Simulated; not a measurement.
# HfBr2Cl2: a spread of methods and bases, part 2 of 2

Gaussian basis; the settings change from run to run. The steps go on from the part before.

### 6 wB97/def2-TZVP

Options: atoms shaken by 0.03 Å.

in.yaml reads:

```yaml
crystal:
  periodic: [false, false, false]
  atoms:
    - {symbol: Cl, position_ang: [-0.564410, -0.276221, 2.214974]}
    - {symbol: Hf, position_ang: [0.066439, -0.039548, 0.029343]}
    - {symbol: Cl, position_ang: [2.012592, -1.180101, -0.399334]}
    - {symbol: Br, position_ang: [-1.756397, -0.842047, -1.510327]}
    - {symbol: Br, position_ang: [0.422401, 2.430880, -0.428984]}
basis:
  gaussian: {orbitals: def2-TZVP}
hamiltonian: {xc: {name: wB97}}
output: {forces: true}
```

Started as:

```bash
dft run in.yaml --threads 4 --pin off --events-out ev --progress --plain --max-ram 11315MiB
```

Output:

```text
Functional definition: wB97
  name "wB97"
  cite "Chai & Head-Gordon, J. Chem. Phys. 128, 084106 (2008) doi:10.1063/1.2834918"
  cite "Becke, J. Chem. Phys. 107, 8554 (1997) doi:10.1063/1.475007"
  parameter omega = 0.4/bohr
  parameter cx1 = 1.13116
  parameter cx2 = -2.74915
  parameter cx3 = 12.0900
  parameter cx4 = -5.71642
  parameter css1 = -2.55352
  parameter css2 = 11.8926
  parameter css3 = -26.9452
  parameter css4 = 17.0927
  parameter cos1 = 3.99051
  parameter cos2 = -17.0066
  parameter cos3 = 1.07292
  parameter cos4 = 8.88211
  # The coefficients of nought are those of the uniform gas.
  exchange = spin_sum(e_x_unif_sr(omega)*poly(b97_u_x, 1, cx1, cx2, cx3, cx4)) + exact_x_lr(omega)
  correlation = spin_sum(e_c_pw_same_spin*poly(b97_u_same, 1, css1, css2, css3, css4))
      + integral(e_c_pw_opposite_spin*poly(b97_u_opposite, 1, cos1, cos2, cos3, cos4))
1609 factors; their error is unknown
393 factors; integrals over basis functions are off by at most 5.1e-5 eV
mean field evaluation 1: about -166459.6495 eV, gradient 3.0e1 eV
mean field evaluation 2: about -166458.7471 eV, gradient 4.0e1 eV
mean field evaluation 4: about -166462.5789 eV, gradient 1.2e0 eV
mean field evaluation 8: about -166462.5321 eV, gradient 3.8e-2 eV
mean field evaluation 16: about -166462.5321 eV, gradient 3.2e-5 eV
mean field -166462.53206094 eV, -6117.3852208827 hartree, gradient 3.2e-5 eV, S^2 0.000000; 0 other end points of the search recorded, 0 dependent functions left out
the calculation of the forces begins
reference -166462.53205033 eV, -6117.3852204928 hartree; 58, 58 occupied and 152, 152 virtual orbitals, 1609 factors
Total energy: -166462.53205033 eV, -6117.3852204928 hartree
Atom 0 at    -0.564410    -0.276221     2.214974 Å, force    -0.099587    -0.119402     0.431948 eV/Å
Atom 1 at     0.066439    -0.039548     0.029343 Å, force    -0.504823     0.987393    -1.001765 eV/Å
Atom 2 at     2.012592    -1.180101    -0.399334 Å, force     0.244430    -0.179141    -0.004281 eV/Å
Atom 3 at    -1.756397    -0.842047    -1.510327 Å, force     0.437740     0.128551     0.405871 eV/Å
Atom 4 at     0.422401     2.430880    -0.428984 Å, force    -0.077760    -0.817401     0.168227 eV/Å
Dipole moment:     0.035955    -0.097720     0.078804 e Å
```

Wall time 10 s (4 threads of Arm Neoverse V1, shared host); peak memory 0.58 GiB.

Largest force 1.494 eV/Å, dipole 0.63 D.

### 7 RPA/def2-TZVP

Set apart from the defaults: charge +1, multiplicity 2, correlated electrons set to all, the search for lower states set to off.

in.yaml reads:

```yaml
crystal:
  periodic: [false, false, false]
  atoms:
    - {symbol: Cl, position_ang: [-0.594993, -0.329480, 2.223266]}
    - {symbol: Hf, position_ang: [0.025972, -0.032432, 0.013395]}
    - {symbol: Cl, position_ang: [1.978056, -1.208126, -0.392162]}
    - {symbol: Br, position_ang: [-1.765819, -0.874861, -1.466346]}
    - {symbol: Br, position_ang: [0.406684, 2.371200, -0.419553]}
basis:
  gaussian: {orbitals: def2-TZVP}
total_charge: 1
magnetization: {spin_polarized: true, initial_magnetization: 1}
hamiltonian: {xc: {name: HF}}
correlation: {method: rpa, electrons: all}
scf: {lower_state_search: off}
```

The command is unchanged.

Output:

```text
Functional definition: HF
  name "HF"
  cite "Fock, Z. Phys. 61, 126 (1930) doi:10.1007/BF01340294"
  parent pbe
  exchange = exact_x
  correlation = 0
these checks for a lower state are left out or cut short: stability, starts, cluster_reference, orbital_swaps, neighbouring_geometries, increment
1438 factors; integrals over basis functions are off by at most 6.6e-4 eV
mean field evaluation 1: about -166293.0294 eV, gradient 2.2e1 eV
mean field evaluation 2: about -166293.2848 eV, gradient 2.2e1 eV
mean field evaluation 4: about -166296.3652 eV, gradient 2.2e0 eV
mean field evaluation 8: about -166296.4819 eV, gradient 5.3e-1 eV
mean field evaluation 16: about -166296.4941 eV, gradient 2.7e-2 eV
mean field evaluation 32: about -166296.4942 eV, gradient 4.1e-5 eV
mean field -166296.49420601 eV, -6111.2834422586 hartree, gradient 4.5e-6 eV, S^2 0.844714; 0 other end points of the search recorded, 0 dependent functions left out
reference -166296.49420601 eV, -6111.2834422586 hartree; 58, 57 occupied and 152, 153 virtual orbitals, 1438 factors
Total energy: -166342.51499450 eV, -6112.9746750415 hartree
Checks for a lower state left out: stability, starts, cluster_reference, orbital_swaps, neighbouring_geometries, increment
```

It took 15 s on 4 threads of Arm Neoverse V1, shared host; peak memory 0.87 GiB.

⟨S²⟩ 0.845.

### 8 HSE06/def2-SVPD

Options: coordinates scaled by 1.25, density fitting with def2-universal-jkfit, D4 dispersion, relativity set to scalar.

in.yaml reads:

```yaml
crystal:
  periodic: [false, false, false]
  atoms:
    - {symbol: Cl, position_ang: [-0.743741, -0.411850, 2.779082]}
    - {symbol: Hf, position_ang: [0.032465, -0.040540, 0.016744]}
    - {symbol: Cl, position_ang: [2.472569, -1.510158, -0.490203]}
    - {symbol: Br, position_ang: [-2.207273, -1.093576, -1.832932]}
    - {symbol: Br, position_ang: [0.508355, 2.964000, -0.524441]}
basis:
  gaussian: {orbitals: def2-SVPD, fitting: {mean_field: def2-universal-jkfit}}
hamiltonian: {xc: {name: HSE06}, dispersion: d4, pseudopotentials: {relativity: scalar}}
```

Launched as before.

Output:

```text
Functional definition: HSE06
  name "HSE06"
  cite "Heyd, Scuseria & Ernzerhof, J. Chem. Phys. 118, 8207 (2003) doi:10.1063/1.1564060"
  cite "Krukau, Vydrov, Izmaylov & Scuseria, J. Chem. Phys. 125, 224106 (2006) doi:10.1063/1.2404663"
  cite "Heyd & Scuseria, J. Chem. Phys. 120, 7274 (2004) doi:10.1063/1.1668634"
  cite "Ernzerhof & Perdew, J. Chem. Phys. 109, 3313 (1998) doi:10.1063/1.476928"
  cite "Perdew, Burke & Ernzerhof, Phys. Rev. Lett. 77, 3865 (1996) doi:10.1103/PhysRevLett.77.3865"
  parent pbe
  parameter a = 0.25
  parameter omega = 0.11/bohr
  # The whole range is PBE's own exchange, as in plane waves. The composition of these papers is wPBEh.
  exchange = pbe_x - a*pbe_x_sr(omega) + a*exact_x_sr(omega)
  correlation = pbe_c
1015 factors; integrals over basis functions are off by at most 1.5e-1 eV
1015 factors; integrals over basis functions are off by at most 3.5e-7 eV
mean field evaluation 1: about -167800.2912 eV, gradient 4.4e1 eV
mean field evaluation 2: about -167361.6962 eV, gradient 3.1e2 eV
mean field evaluation 4: about -167803.7063 eV, gradient 4.3e1 eV
mean field evaluation 8: about -167809.4277 eV, gradient 1.8e-1 eV
mean field evaluation 16: about -167809.4276 eV, gradient 1.8e-4 eV
mean field -167809.42755201 eV, -6166.8827172211 hartree, gradient 2.9e-5 eV, S^2 0.000000; 0 other end points of the search recorded, 0 dependent functions left out
reference -167809.42761881 eV, -6166.8827196757 hartree; 58, 58 occupied and 113, 113 virtual orbitals, 1015 factors
Total energy: -167809.58180483 eV, -6166.8883859078 hartree
Relativity: scalar
```

It took 4.9 s on 4 threads of Arm Neoverse V1, shared host; peak memory 0.88 GiB.

### 9 wB97M-V/def2-mTZVP

in.yaml reads:

```yaml
crystal:
  periodic: [false, false, false]
  atoms:
    - {symbol: Cl, position_ang: [-0.594993, -0.329480, 2.223266]}
    - {symbol: Hf, position_ang: [0.025972, -0.032432, 0.013395]}
    - {symbol: Cl, position_ang: [1.978056, -1.208126, -0.392162]}
    - {symbol: Br, position_ang: [-1.765819, -0.874861, -1.466346]}
    - {symbol: Br, position_ang: [0.406684, 2.371200, -0.419553]}
basis:
  gaussian: {orbitals: def2-mTZVP}
hamiltonian: {xc: {name: wB97M-V}}
```

Launched as before.

Output:

```text
Functional definition: wB97M-V
  name "wB97M-V"
  cite "Mardirossian & Head-Gordon, J. Chem. Phys. 144, 214110 (2016) doi:10.1063/1.4952647"
  cite "Becke, J. Chem. Phys. 107, 8554 (1997) doi:10.1063/1.475007"
  cite "Vydrov & Van Voorhis, J. Chem. Phys. 133, 244103 (2010) doi:10.1063/1.3521275"
  # Of w^i u^j: cxij and so on, Table III.
  parameter omega = 0.3/bohr
  parameter cx = 0.15
  parameter cx01 = 1.007
  parameter cx10 = 0.259
  parameter css00 = 0.443
  parameter css04 = -1.437
  parameter css10 = -4.535
  parameter css20 = -3.390
  parameter css43 = 4.278
  parameter cos00 = 1.000
  parameter cos10 = 1.358
  parameter cos20 = 2.924
  parameter cos21 = -8.812
  parameter cos60 = -1.390
  parameter cos61 = 9.142
  parameter b = 6.0
  parameter c = 0.01
  gx(w, u) = 1 - cx + cx01*u + cx10*w
  gss(w, u) = css00 + css04*u^4 + css10*w + css20*w^2 + css43*w^4*u^3
  gos(w, u) = cos00 + cos10*w + (cos20 + cos21*u)*w^2 + (cos60 + cos61*u)*w^6
  exchange = spin_sum(e_x_unif_sr(omega)*gx(b97_w, b97_u_x)) + cx*exact_x_sr(omega) + exact_x_lr(omega)
  correlation = spin_sum(e_c_pw_mod_same_spin*gss(b97_w, b97_u_same))
      + integral(e_c_pw_mod_opposite_spin*gos(b97_w_opposite, b97_u_opposite)) + vv10(b, c)
1411 factors; integrals over basis functions are off by at most 2.4e-4 eV
351 factors; integrals over basis functions are off by at most 3.2e-6 eV
mean field evaluation 1: about -166439.6064 eV, gradient 2.8e1 eV
mean field evaluation 2: about -166438.2171 eV, gradient 4.1e1 eV
mean field evaluation 4: about -166442.2997 eV, gradient 1.0e0 eV
mean field evaluation 8: about -166442.3287 eV, gradient 7.8e-2 eV
mean field evaluation 16: about -166442.3287 eV, gradient 1.2e-4 eV
mean field -166442.32874661 eV, -6116.6427627755 hartree, gradient 2.3e-5 eV, S^2 0.000000; 0 other end points of the search recorded, 0 dependent functions left out
reference -166442.32879503 eV, -6116.6427645550 hartree; 58, 58 occupied and 94, 94 virtual orbitals, 1411 factors
Total energy: -166442.32879503 eV, -6116.6427645550 hartree
```

It took 15 s on 4 threads of Arm Neoverse V1, shared host; peak memory 0.73 GiB.

### 10 All runs side by side

| level | charge | multiplicity | geometry | functions | energy (eV) | time |
| --- | --- | --- | --- | --- | --- | --- |
| B97/def2-mTZVP | 0 | 3 | relaxed | 152 | -166438.390 | 2.9 min |
| r2SCANh/x2c-TZVPPall | 0 | 1 | relaxed | 277 | -577327.549 | 40 s |
| B2GP-PLYP/def2-TZVP | 1 | 2 | relaxed | 210 | -166401.831 | 2.2 min |
| r2SCANh/def2-SVP | 0 | 1 | relaxed | 132 | -166426.845 | 21 s |
| wB97/def2-TZVP | 0 | 1 | shaken | 210 | -166462.532 | 10 s |
| RPA/def2-TZVP | 1 | 2 | relaxed | 210 | -166342.515 | 15 s |
| HSE06/def2-SVPD | 0 | 1 | scaled | 171 | -167809.582 | 4.9 s |
| wB97M-V/def2-mTZVP | 0 | 1 | relaxed | 152 | -166442.329 | 15 s |

### 11 What came out

This closing draws on all 2 parts.

| quantity | value |
| --- | --- |
| runs | 8 |
| quickest | HSE06/def2-SVPD, 4.9 s |
| slowest | B97/def2-mTZVP, 2.9 min |
| spread of total energies, same state and geometry | 410900.7 eV |

What this shows: Run time spans a factor of 35, from HSE06/def2-SVPD to B97/def2-mTZVP. The jobs differ in tasks and options as well as level. Total energies at one charge and spin differ by 410901 eV between levels, so only differences within one level mean anything. Some of these runs are scalar-relativistic and others not, which shifts the totals of all-electron atoms past neon by several eV an atom and more; core potentials, where a basis has them, take the core out of the total altogether. At the PBE0-D4/def2-TZVP geometry and in the same state, the sound runs without point charges leave forces up to 0.26 eV/Å (r2SCANh/def2-SVP), against 1.5 eV/Å where the atoms were moved.
